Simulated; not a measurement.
# YCo4B: magnetic order and moments, part 3 of 4

The task, for YCo4B: make a base run at the listed cell, then find which magnetic order is lowest.

DFT PBE, scalar-relativistic, plane waves, PAW.

**6. Magnetic start: large parallel starting moments**

The input, input.yaml:

```yaml
crystal:
  lattice:
    - [4.9923474061, 0.0, 0.0]
    - [-2.496173703, 4.3234996782, 0.0]
    - [0.0, 0.0, 3.504561]
  atoms:
    - { symbol: "Y", position: [0.6666666667, 0.3333333333, 0.0] }
    - { symbol: Co, position: [0.6845946667, 0.8422973333, 0.5], spin: 4.5 }
    - { symbol: Co, position: [0.1577026667, 0.8422973333, 0.5], spin: 4.5 }
    - { symbol: Co, position: [0.1577026667, 0.3154053333, 0.5], spin: 4.5 }
    - { symbol: Co, position: [0.3333333333, 0.6666666667, 0.0], spin: 4.5 }
    - { symbol: B, position: [0.0, 0.0, 0.0] }
basis:
  ecutwfc: 420
kpoints:
  mp_grid: { grid: [12, 12, 10] }
hamiltonian:
  xc: pbe
scf:
  occupations: { method: gaussian, width: 0.1 }
  lower_state_search: "off"
output:
  forces: true
  stress: true
  eigenvalues: true
  populations: true
magnetization:
  spin_polarized: true
```

Run with:

```console
$ dft run input.yaml --threads 1 --pin off --max-ram 2560MiB --backend cpu --events-out ev --progress --plain --runs-dir out
```

Output:

```text
Warning: RAYON_NUM_THREADS=1 ignored (pool sized by the plan → 1); use --threads N
Engine: dft, aarch64-unknown-linux-gnu
Pseudopotentials: kind: paw
Pseudopotential: Y, paw, valence charge 11, recommended cutoff 420 eV (normal), Y.paw
Pseudopotential: Co, paw, valence charge 17, recommended cutoff 420 eV (normal), Co.paw
Pseudopotential: B, paw, valence charge 3, recommended cutoff 420 eV (normal), B.paw
Functional definition: PBE
  parameter kappa = 0.804
  parameter beta = 0.06672455060314922
  exchange = pbe_x(kappa = kappa, mu = beta*pi^2/3)
  correlation = pbe_c(beta = beta)
Crystal: 6 atoms, lattice volume = 75.644 Å³
Basis set: ecut = 420 eV, 1481 PW (Γ), exchange–correlation on 72×72×48 points (8 copies of the dense FFT grid, shifted against one another)
Bands: 60, of which v1, the nominal top of the filled ones, is band 41 counted from 1 (40 counted from 0)
Symmetry: 12 space group operations
Space group: P-6m2 (ITA 187), of the structure as read, at distance tolerance 4.2e-5 Å
Magnetic group: BNS 187.209 (UNI 1439), of the structure as read, at distance tolerance 4.2e-5 Å
k-points: 114 of 1440 (time reversal used)
Non-local potential: Y, projectors of the file, l = 0: 3, l = 1: 2, l = 2: 2, l = 3: 1
Non-local potential: Co, projectors of the file, l = 0: 3, l = 1: 2, l = 2: 3, l = 3: 1
Non-local potential: B, projectors of the file, l = 0: 2, l = 1: 2, l = 2: 1
PAW form: soft (Blöchl's): semilocal exchange-correlation on the pseudo side does not see the compensation charge
PAW one-centre angular grid: Y, 590 points (default); XC on 64 Gauss nodes
PAW one-centre angular grid: Co, 590 points (default); XC on 64 Gauss nodes
PAW one-centre angular grid: B, 110 points (default); XC on 64 Gauss nodes
Initial density: superposition of atomic densities (chi_scale 0.1, normalization cell, long waves kept (reshape's long-wave potential 0.00 eV rms))
Starting moments: Σ|m| = 18 μB on 4 of 6 sites
Initial wavefunctions: pseudopotential atomic-orbital guess
Functional: x = pbe(κ = 0.804, μ = 0.2195149727645171), c = pbe(β = 0.06672455060314922)
SCF iter   1: F=—  HF=-24505.152655 eV  |F-HF|=—  |Δ(HF+E_count)|=         —  Δρ=2.51e-1 (↑2.51e-1 ↓1.11e-1)  dr2=1.38e1  dr2_m=2.17e1  M=9.300 μB ∫|m|=10.000 μB  β_m=0.30  ethr=3.10e-3  ⟨swp⟩=6.2  Hψ=46966  notcnv=0  defer=29
preconditioner: auto → Kerker (q_TF=auto, 2.765 Å⁻¹)  [metal: Δε(μ)=0.002 eV  Ē_g=11.534 eV  σ=0.100 eV  W_gap=0.01  n_scr=26 (ndim 8)  ℏωp=29.6 eV  f_vac=0.000  D(μ)=4.88/eV (n_scr^D=56)]
spin=Collinear: Kerker preconditioning applied to the charge; magnetization (m = ρ↑ − ρ↓) channel mixes plain (no charge-response kernel on spin).
SCF iter   2: F=—  HF=-24506.051014 eV  |F-HF|=—  |Δ(HF+E_count)|=   8.98e-1  Δρ=1.87e-1 (↑1.58e-1 ↓1.87e-1)  dr2=2.16e0  dr2_m=2.03e1  M=7.289 μB ∫|m|=8.421 μB  β_m=0.30  ethr=3.10e-3  ⟨swp⟩=2.5  Hψ=25862  notcnv=0  defer=1848
SCF iter   3: F=—  HF=-24507.653271 eV  |F-HF|=—  |Δ(HF+E_count)|=    1.60e0  Δρ=1.45e-1 (↑1.30e-1 ↓1.45e-1)  dr2=2.35e0  dr2_m=1.26e1  M=6.697 μB ∫|m|=8.053 μB  β_m=0.30  ethr=2.63e-3  ⟨swp⟩=2.0  Hψ=18537  notcnv=0  defer=1885
SCF iter   4: F=—  HF=-24508.577400 eV  |F-HF|=—  |Δ(HF+E_count)|=   9.24e-1  Δρ=1.14e-1 (↑1.00e-1 ↓1.14e-1)  dr2=5.79e-1  dr2_m=7.91e0  M=6.248 μB ∫|m|=7.663 μB  β_m=0.30  ethr=2.63e-3  ⟨swp⟩=2.0  Hψ=14711  notcnv=0  defer=1889
SCF iter   5: F=—  HF=-24509.218368 eV  |F-HF|=—  |Δ(HF+E_count)|=   6.41e-1  Δρ=9.49e-2 (↑9.49e-2 ↓6.70e-2)  dr2=3.52e-1  dr2_m=4.52e0  M=6.079 μB ∫|m|=7.568 μB  β_m=0.30  ethr=7.06e-4  ⟨swp⟩=2.7  Hψ=20799  notcnv=0  defer=1921
SCF iter   6: F=—  HF=-24509.497560 eV  |F-HF|=—  |Δ(HF+E_count)|=   2.79e-1  Δρ=8.07e-2 (↑6.03e-2 ↓8.07e-2)  dr2=3.49e-1  dr2_m=3.44e0  M=5.638 μB ∫|m|=7.074 μB  β_m=0.30  ethr=4.29e-4  ⟨swp⟩=2.3  Hψ=22921  notcnv=0  defer=1937
SCF iter   7: F=—  HF=-24509.686412 eV  |F-HF|=—  |Δ(HF+E_count)|=   1.89e-1  Δρ=5.99e-2 (↑5.22e-2 ↓5.99e-2)  dr2=9.19e-2  dr2_m=2.17e0  M=5.464 μB ∫|m|=6.875 μB  β_m=0.30  ethr=4.26e-4  ⟨swp⟩=2.0  Hψ=16001  notcnv=0  defer=1926
SCF iter   8: F=—  HF=-24509.810870 eV  |F-HF|=—  |Δ(HF+E_count)|=   1.24e-1  Δρ=4.48e-2 (↑4.48e-2 ↓4.31e-2)  dr2=2.06e-3  dr2_m=1.34e0  M=5.338 μB ∫|m|=6.730 μB  β_m=0.30  ethr=1.12e-4  ⟨swp⟩=1.4  Hψ=14726  notcnv=0  defer=1925
Mixer restart at iter 8: flushing history
spin-set hold released at iteration 8 (site moments contracting): the magnetisation degrees of freedom join the quasi-Newton model from the next iteration; the mixer history was flushed
SCF iter   9: F=—  HF=-24509.899832 eV  |F-HF|=—  |Δ(HF+E_count)|=   8.90e-2  Δρ=3.74e-2 (↑3.74e-2 ↓3.62e-2)  dr2=6.28e-3  dr2_m=9.38e-1  M=5.179 μB ∫|m|=6.537 μB  β_m=0.44  ethr=2.52e-6  ⟨swp⟩=2.1  Hψ=20260  notcnv=0  defer=1925
SCF iter  10: F=—  HF=-24510.135553 eV  |F-HF|=—  |Δ(HF+E_count)|=   2.36e-1  Δρ=4.27e-2 (↑1.97e-2 ↓4.27e-2)  dr2=1.73e0  dr2_m=2.80e-1  M=4.567 μB ∫|m|=5.810 μB  β_m=0.39  ethr=2.52e-6  ⟨swp⟩=3.0  Hψ=28107  notcnv=0  defer=1946
SCF iter  11: F=—  HF=-24510.100342 eV  |F-HF|=—  |Δ(HF+E_count)|=   3.52e-2  Δρ=1.04e-2 (↑2.67e-3 ↓1.04e-2)  dr2=6.07e-2  dr2_m=2.55e-2  M=4.279 μB ∫|m|=5.441 μB  β_m=0.69  ethr=2.52e-6  ⟨swp⟩=2.5  Hψ=27711  notcnv=0  defer=1971
SCF iter  12: F=—  HF=-24510.108569 eV  |F-HF|=—  |Δ(HF+E_count)|=   8.23e-3  Δρ=8.63e-3 (↑2.16e-3 ↓8.63e-3)  dr2=5.40e-2  dr2_m=1.30e-2  M=4.258 μB ∫|m|=5.329 μB  β_m=0.78  ethr=2.52e-6  ⟨swp⟩=2.0  Hψ=22304  notcnv=0  defer=1971
SCF iter  13: F=—  HF=-24510.113017 eV  |F-HF|=—  |Δ(HF+E_count)|=   4.45e-3  Δρ=8.86e-3 (↑2.93e-3 ↓8.86e-3)  dr2=7.44e-2  dr2_m=8.47e-3  M=4.213 μB ∫|m|=5.249 μB  β_m=0.62  ethr=2.52e-6  ⟨swp⟩=2.0  Hψ=23049  notcnv=0  defer=1971
SCF iter  14: F=—  HF=-24510.108630 eV  |F-HF|=—  |Δ(HF+E_count)|=   4.39e-3  Δρ=1.84e-3 (↑6.36e-4 ↓1.84e-3)  dr2=1.92e-3  dr2_m=7.87e-4  M=4.232 μB ∫|m|=5.231 μB  β_m=0.81  ethr=2.52e-6  ⟨swp⟩=2.0  Hψ=21991  notcnv=0  defer=1971
SCF iter  15: F=—  HF=-24510.108903 eV  |F-HF|=—  |Δ(HF+E_count)|=   2.74e-4  Δρ=1.96e-3 (↑4.40e-4 ↓1.96e-3)  dr2=3.42e-3  dr2_m=4.85e-4  M=4.224 μB ∫|m|=5.208 μB  β_m=0.90  ethr=2.34e-6  ⟨swp⟩=1.2  Hψ=13256  notcnv=0  defer=1974
SCF iter  16: F=—  HF=-24510.108772 eV  |F-HF|=—  |Δ(HF+E_count)|=   1.32e-4  Δρ=8.90e-4 (↑1.80e-4 ↓8.90e-4)  dr2=7.31e-4  dr2_m=8.98e-5  M=4.218 μB ∫|m|=5.202 μB  β_m=0.84  ethr=2.34e-6  ⟨swp⟩=1.0  Hψ=11694  notcnv=0  defer=1974
SCF iter  17: F=—  HF=-24510.108751 eV  |F-HF|=—  |Δ(HF+E_count)|=   2.10e-5  Δρ=9.49e-5 (↑7.59e-5 ↓9.49e-5)  dr2=1.32e-5  dr2_m=3.54e-7  M=4.217 μB ∫|m|=5.200 μB  β_m=0.92  ethr=8.91e-7  ⟨swp⟩=1.0  Hψ=11693  notcnv=0  defer=1974
SCF iter  18: F=—  HF=-24510.108759 eV  |F-HF|=—  |Δ(HF+E_count)|=   8.67e-6  Δρ=9.03e-5 (↑3.64e-5 ↓9.03e-5)  dr2=7.60e-6  dr2_m=1.05e-6  M=4.217 μB ∫|m|=5.201 μB  β_m=0.96  ethr=1.61e-8  ⟨swp⟩=1.0  Hψ=11703  notcnv=0  defer=1974
SCF iter  19: F=—  HF=-24510.108759 eV  |F-HF|=—  |Δ(HF+E_count)|=   1.09e-7  Δρ=1.04e-4 (↑2.27e-5 ↓1.04e-4)  dr2=1.02e-5  dr2_m=1.17e-6  M=4.217 μB ∫|m|=5.201 μB  β_m=0.96  ethr=9.27e-9  ⟨swp⟩=1.0  Hψ=11697  notcnv=0  defer=1974
SCF iter  20: F=—  HF=-24510.108759 eV  |F-HF|=—  |Δ(HF+E_count)|=   3.02e-7  Δρ=2.68e-5 (↑1.07e-5 ↓2.68e-5)  dr2=7.77e-7  dr2_m=5.56e-8  M=4.217 μB ∫|m|=5.201 μB  β_m=0.98  ethr=9.27e-9  ⟨swp⟩=1.0  Hψ=11693  notcnv=0  defer=1974
SCF iter  21: F=—  HF=-24510.108759 eV  |F-HF|=—  |Δ(HF+E_count)|=   1.99e-8  Δρ=1.78e-5 (↑5.14e-6 ↓1.78e-5)  dr2=3.30e-7  dr2_m=2.87e-8  M=4.217 μB ∫|m|=5.201 μB  β_m=0.99  ethr=9.47e-10  ⟨swp⟩=1.0  Hψ=11693  notcnv=0  defer=1974
SCF iter  22: F=-24510.108759 eV  HF=-24510.108759 eV  |F-HF|=1.35e-8  |Δ(HF+E_count)|=   1.05e-8  Δρ=3.72e-6 (↑1.28e-6 ↓3.72e-6)  dr2=1.45e-8  dr2_m=1.19e-9  M=4.217 μB ∫|m|=5.201 μB  ethr=1.22e-10  ⟨swp⟩=7.9  Hψ=55975  notcnv=0
SCF 1 converged in 22 iterations: F = -24510.108759 eV  dr2 = 1.45e-8
SCF converged after 22 iterations
Magnetization: 4.2170 μB (43.1085 up, 38.8915 down)
Absolute magnetization: 5.2022 μB (∫|ρ↑−ρ↓|, with the PAW one-centre terms)
Spin contamination: 0.1673 ħ² per cell (⟨S²⟩ above its minimum at these occupations)
Per-site moments (μB) at R_I (Å): [(-0.13359346696651903, 1.1889624115049928), (1.037755541890083, 0.9159024933992557), (1.0377555418900835, 0.9159024933992557), (1.037755541890084, 0.9159024933992557), (1.5341194704026615, 0.9565083064189245), (-0.03055642537563176, 0.9159024933992557)]
Free energy (F): -24510.108759 eV
Harris-Foulkes:  -24510.108759 eV  (|F-HF|=1.35e-8)
Internal energy: -24510.073623 eV  (E = F + TS)
E sigma→0 (E₀):  -24510.091191 eV
Entropy (-TS):   -0.035136 eV (-5.856 meV/atom)
Fermi energy:    15.754688 eV
--- Per-component energies (eV) ---
  E_band       = -1189.763855
  E_kinetic    = 2173.205183
  E_local      = -14702.700893  (includes V_loc(G=0)·N_el)
  E_nonlocal   = 1875.857373
  E_hartree    = 6268.812258
  E_xc         = -843.378204
  E_vxc        = -1060.584430  (∫ρ·V_xc dr)
  E_paw        = -8965.263680  (= ΣΔE_a)
  E_vpaw       = -2013.157562  (= ΣTr[D̂ρ^β])
  E_aug_tail   = 0.000286  (compensation charges beyond the density's cutoff)
  E_ewald      = -10316.605945
  E_smearing   = -0.035136  (= −TS)
  E_closure    = 0.000000  (closes the sum)
  Σ components = -24510.108759   (vs F -24510.108759, Δ=0.00e0)
--- Forces (eV/Å), atoms counted from 1 ---
  atom   1  Y     -0.00000000     0.00000000     0.00000000
  atom   2  Co    -0.01077392    -0.00622032     0.00000000
  atom   3  Co     0.01077392    -0.00622032    -0.00000000
  atom   4  Co     0.00000000     0.01244065    -0.00000000
  atom   5  Co    -0.00000000     0.00000000    -0.00000000
  atom   6  B      0.00000000    -0.00000000     0.00000000
  max |Σ_I F_I| component: 3.24e-17 eV/Å
--- Stress (GPa, compression-positive) ---
       -0.675471      -0.000000       0.000000
        0.000000      -0.675471      -0.000000
        0.000000      -0.000000      -1.679350
  P = ⅓ Tr σ = -1.0101 GPa (-10.101 kbar)
--- Band table (eV; the first three rows and the last of 228) ---
  k-point 0 ↑: bands = ["-80.3201", "-79.7818", "-79.7513", "-79.7513", "-43.7530", "-43.5423", "-43.5423", "-43.3721", "-43.1457", "-43.1457", "-43.0161", "-43.0161", "-43.0113", "-42.8721", "-42.8721", "-42.7943", "-26.0060", "-6.0813", "-6.0813", "-5.8935", "6.2502", "10.5671", "11.0400", "11.0400", "11.5406", "11.7487", "12.1145", "12.1145", "12.3247", "12.3247", "13.0212", "13.8763", "13.8763", "14.0294", "14.0294", "14.5323", "14.5843", "14.5843", "14.5950", "15.2888", "15.2888", "15.6485", "16.5875", "16.5875", "16.9821", "17.3427", "17.3427", "17.4960", "20.6463", "20.6463", "22.6822", "22.6822", "23.9054", "24.5536", "25.0866", "25.0866", "25.2859", "27.0844", "27.0844", "28.9350"]
  k-point 1 ↑: bands = ["-80.3198", "-79.7821", "-79.7513", "-79.7513", "-43.7563", "-43.5430", "-43.5430", "-43.3661", "-43.1476", "-43.1476", "-43.0145", "-43.0137", "-43.0137", "-42.8721", "-42.8721", "-42.7943", "-26.0031", "-6.0774", "-6.0774", "-5.9334", "6.3673", "10.4659", "11.0933", "11.0933", "11.5268", "11.9351", "12.1800", "12.1800", "12.3518", "12.3518", "13.0855", "13.7465", "13.7465", "14.1261", "14.1261", "14.5241", "14.5825", "14.6013", "14.6013", "15.1231", "15.1231", "15.6489", "16.3396", "16.5935", "16.5935", "17.2356", "17.2356", "17.9644", "20.6079", "20.6079", "22.8577", "22.8577", "23.5732", "24.8766", "24.9620", "24.9620", "25.1315", "26.6887", "26.6887", "29.5540"]
  k-point 2 ↑: bands = ["-80.3191", "-79.7828", "-79.7512", "-79.7512", "-43.7645", "-43.5448", "-43.5448", "-43.3506", "-43.1523", "-43.1523", "-43.0232", "-43.0078", "-43.0078", "-42.8721", "-42.8721", "-42.7943", "-25.9955", "-6.0672", "-6.0672", "-6.0362", "6.7054", "10.2321", "11.2380", "11.2380", "11.6044", "12.2524", "12.2911", "12.2911", "12.5084", "12.5084", "13.1999", "13.5710", "13.5710", "14.1578", "14.1578", "14.5053", "14.5501", "14.6591", "14.6591", "14.8386", "14.8386", "15.4049", "15.6497", "16.4850", "16.4850", "16.8964", "16.8964", "18.7195", "20.7205", "20.7205", "22.4449", "23.1443", "23.1443", "24.2445", "24.2445", "24.9587", "26.0567", "26.7728", "26.7728", "30.0484"]
  k-point 113 ↓: bands = ["-78.5195", "-78.4988", "-78.4920", "-78.4714", "-42.0376", "-41.9876", "-41.9460", "-41.9289", "-41.8529", "-41.8195", "-41.7242", "-41.7031", "-41.6794", "-41.6719", "-41.6533", "-41.6391", "-26.0626", "-6.4045", "-6.1610", "-6.1592", "8.5903", "10.3312", "11.9774", "12.0861", "12.2147", "13.0314", "13.0386", "13.1248", "13.7806", "13.9992", "14.0204", "14.1774", "14.3279", "14.5359", "14.5564", "14.8278", "14.8417", "14.9293", "15.1060", "15.2800", "15.8901", "16.3609", "16.4598", "16.5720", "16.8194", "17.8349", "19.0814", "19.5445", "19.9636", "20.1128", "22.0606", "23.8712", "23.9034", "24.3269", "25.4253", "25.5536", "25.6269", "26.4037", "27.1549", "30.2633"]
--- Löwdin populations: 6 sites ---
  site symbol       q [e]    m [muB]
     0      Y     10.9284    -0.2951
     1     Co     16.6000     1.0498
     2     Co     16.6000     1.0498
     3     Co     16.6000     1.0498
     4     Co     16.6249     1.5526
     5      B      3.9369    -0.0711
  spilling = 0.008657 (of n_electrons = 82.000000)
```

Wall time 3 min (1 thread of Arm Neoverse V2, shared host); peak memory 0.86 GiB.

Read-out: -4085.0152 eV/atom at zero smearing, pressure -1.01 GPa, largest force 0.012 eV/Å and no gap on the mesh. Site moments in spheres: Y -0.13, Co +1.04 (×3), Co +1.53 μB; cell moment 4.22 μB.

[end of part 3 of 4]
